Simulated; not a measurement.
**BAs (F-43m): relaxation of cell and ions in Python**

What cell does BAs (F-43m) relax to? Wanted for BAs (F-43m): a relaxation of cell and ions.

Computed with an electronic-structure code, driven from Python. Level of theory: DFT PBE, plane waves, PAW.

**1. Starting point**

It takes space group F-43m (No. 216, cubic). Conventional cell: a = 4.777 Å, b = 4.777 Å, c = 4.777 Å, α = 90.00°, β = 90.00°, γ = 90.00°. B (site symmetry -43m) has 4 As at 2.07 Å as nearest neighbours. As (site symmetry -43m) has 4 B at 2.07 Å as nearest neighbours.

No structure file is read: the coordinates are typed or built in the script.

**2. The script**

The input, bas.py:

```python
import logging
import sys

import dft as az
from ase import Atoms
from ase.neighborlist import neighbor_list
import numpy as np

logging.basicConfig(stream=sys.stdout, format="%(levelname)s %(message)s")
logger = logging.getLogger("calc")
logger.setLevel(logging.INFO)

def edges_and_angles(cell):
    cell = np.asarray(cell)
    a, b, c = np.linalg.norm(cell, axis=1)
    cosines = cell[1] @ cell[2] / (b * c), cell[0] @ cell[2] / (a * c), cell[0] @ cell[1] / (a * b)
    return (a, b, c, *np.degrees(np.arccos(cosines)))

bas = (
    az.Lattice.from_parameters(3.377849, 3.377849, 3.377849, alpha=60.0, beta=60.0, gamma=60.0)
    .atom("B", [0.0, 0.0, 0.0])
    .atom("As", [0.25, 0.25, 0.25])
)

model = (
    bas.calculation()
    .occupations("fixed")
    .functional("pbe")
    .kpoints(mesh=(7, 7, 7))
    .relax(pressure=10, stress_tolerance=0.05)
)
steps = []


def collect(event):
    if event["event"] == "relax_step":
        steps.append(event["data"])


res = model.session().plan().execute(on_event=collect)
data = res.report
for s in steps:
    flag = "" if s["accepted"] else "  (rejected)"
    logger.info("step %2d  E = %.5f eV  largest force component = %.4f eV/A%s" % (s["step"], s["lagrangian_ev"], s["allowed_force_max_ev_ang"], flag))

first, last = steps[0], steps[-1]
symbols = [site.symbol for site in res.lattice.sites]
logger.info(f"energy gained {first['lagrangian_ev'] - last['lagrangian_ev']:.4f} eV in {len(steps) - 1} steps")
for label, vectors in (("before", first["cell_ang"]), ("after", res.lattice.cell_ang)):
    print(label, "a b c (A) {:.4f} {:.4f} {:.4f}  angles {:.2f} {:.2f} {:.2f}".format(*edges_and_angles(vectors)), f" V = {abs(np.linalg.det(vectors)):.3f} A^3")
print("final stress xx yy zz (GPa, compression positive):", np.round(np.diag(data["stress_gpa"]), 3) + 0.0)

change = np.array(last["positions_ang"]) @ np.linalg.inv(last["cell_ang"]) - np.array(first["positions_ang"]) @ np.linalg.inv(first["cell_ang"])
moved = np.linalg.norm(change @ np.array(last["cell_ang"]), axis=1)
print("displacement within the cell, strain taken out (A):", " ".join(f"{s}:{d:.3f}" for s, d in zip(symbols, moved)))

logger.info("relaxed fractional positions")
for site in res.lattice.sites:
    print(f"  {site.symbol:2s}", " ".join(f"{v % 1:8.5f}" for v in np.round(site.position_frac, 5)))

final = Atoms(symbols, positions=last["positions_ang"], cell=res.lattice.cell_ang, pbc=True)
i, j, d = neighbor_list("ijd", final, 4.5)
logger.info("neighbours within 1.2 times the shortest distance of each atom (A)")
for atom in range(len(final)):
    near = [m for m in np.argsort(d) if i[m] == atom]
    shell = [m for m in near if d[m] < 1.2 * d[near[0]]]
    print(f"{symbols[atom]}{atom} ({len(shell)}):", ", ".join(f"{symbols[j[m]]} {d[m]:.3f}" for m in shell))

for key in ("converged", "n_iterations", "n_electrons", "n_kpoints", "n_pw", "n_symmetry_ops", "free_energy_ev", "fermi_energy_ev"):
    logger.info(f"{key:18s} {data[key]}")
```

**3. The run**

Command:

```console
$ python bas.py
```

Log:

```text
DeckWarning: basis.ecutwfc = 420 eV, auto-derived from the records' recommended cutoffs: set by B (normal level)
INFO step  1  E = -5012.09380 eV  largest force component = 0.0000 eV/A
INFO step  2  E = -5012.05858 eV  largest force component = 0.0000 eV/A
INFO step  3  E = -5012.04601 eV  largest force component = 0.0000 eV/A
INFO step  4  E = -5012.04685 eV  largest force component = 0.0000 eV/A
INFO step  5  E = -5012.04620 eV  largest force component = 0.0000 eV/A
INFO energy gained -0.0476 eV in 4 steps
before a b c (A) 3.3778 3.3778 3.3778  angles 60.00 60.00 60.00  V = 27.252 A^3
after a b c (A) 3.3265 3.3265 3.3265  angles 60.00 60.00 60.00  V = 26.029 A^3
final stress xx yy zz (GPa, compression positive): [9.97 9.97 9.97]
displacement within the cell, strain taken out (A): B:0.000 As:0.000
INFO relaxed fractional positions
  B   0.00000  0.00000  0.00000
  As  0.25000  0.25000  0.25000
INFO neighbours within 1.2 times the shortest distance of each atom (A)
B0 (4): As 2.037, As 2.037, As 2.037, As 2.037
As1 (4): B 2.037, B 2.037, B 2.037, B 2.037
INFO converged          True
INFO n_iterations       5
INFO n_electrons        18.0
INFO n_kpoints          20
INFO n_pw               531
INFO n_symmetry_ops     24
INFO free_energy_ev     -5012.046196927158
INFO fermi_energy_ev    11.876670594212017
```

(Warnings from the package without file and line.)

It took 3.5 s on 1 thread of Arm Neoverse V2, shared host; peak memory 0.38 GiB.

Lines on the test bed's own set-up are left out of the output.

**4. The run's own record**

From the engine's report, whether the script printed it or not:

| item | value |
| --- | --- |
| SCF cycles in all | 25 |
| k-points solved | 20 |
| plane waves | 531 |
| bands | 13 |
| valence electrons | 18 |
| free energy (eV) | -5012.04620 |
| Fermi level (eV) | 11.877 |
| lowest empty less highest filled level on the mesh, by band count (eV) | 1.155 |
| pressure (GPa; positive when compressed) | 9.97 |

**5. How the relaxation went**

Step by step:

| step | E - E(step 1) (eV/cell) | largest force component (eV/Å) | pressure (GPa) | volume (Å³) |
| --- | --- | --- | --- | --- |
| 1 | 0.0000 | 0.0000 | 2.78 | 27.25 |
| 2 | 0.0352 | 0.0000 | 8.68 | 26.23 |
| 3 | 0.0478 | 0.0000 | 10.09 | 26.02 |
| 4 | 0.0469 | 0.0000 | 10.00 | 26.03 |
| 5 | 0.0476 | 0.0000 | 9.97 | 26.03 |

Step 1 is the start. Step 5 repeats the geometry before it on a plane-wave basis chosen anew for that cell, so its energy need not be comparable with the rows above.

Lengths and angles in the start's conventional setting:

«Before» is this run's own start.

|  | before | after | change |
| --- | --- | --- | --- |
| a (Å) | 4.777 | 4.704 | -1.5 % |
| b (Å) | 4.777 | 4.704 | -1.5 % |
| c (Å) | 4.777 | 4.704 | -1.5 % |
| volume (Å³/atom) | 13.63 | 13.01 | -4.5 % |
| shortest distance (Å) | 2.069 | 2.037 | -1.5 % |
| space group (0.01 Å) | F-43m | F-43m | same |

Forces and stress were held to the start's 24 operations: a distortion of lower symmetry was not tested.

Under a set pressure the enthalpy E + pV is minimised, so E itself may rise.

**6. Results**

```
                    quantity                                                                      value
                 free energy                                         -5012.0462 eV (-2506.0231 eV/atom)
     moves of the relaxation                                                                          3
last largest force component                                                                0.0000 eV/Å
   relaxed conventional cell  a = 4.704 Å, b = 4.704 Å, c = 4.704 Å, α = 90.00°, β = 90.00°, γ = 90.00°
      space group at the end                                                                      F-43m
```

What this shows: Over 3 moves the cell shrank by 4.5 % in volume under the 10 GPa asked, and the space group stayed F-43m. What to keep in mind:
- Forces vanish by symmetry, so the ions can't move, and the end may be a saddle.
- Part of the cell is held or a pressure is applied, so the end point needn't be the zero-pressure lattice.
- At a fixed pressure a relaxation lowers the enthalpy F + PV, while F alone can rise.
- Under fixed occupations the level called the Fermi level is the highest filled one on the SCF mesh; off the mesh a filled band can lie a little above it.
- Only differences from the Fermi energy are physical; the zero of the scale is a convention.
- Energies along a relaxation are free energies. Rows at an unchanged volume are solved on a plane-wave basis chosen afresh for that cell, so the energy jumps there and such rows are no steps of the walk.
- Edges and angles that the script prints are those of the cell as typed, here a primitive one.
- Symmetry holds the cell in this phase, whether or not it is the stable one at this pressure.
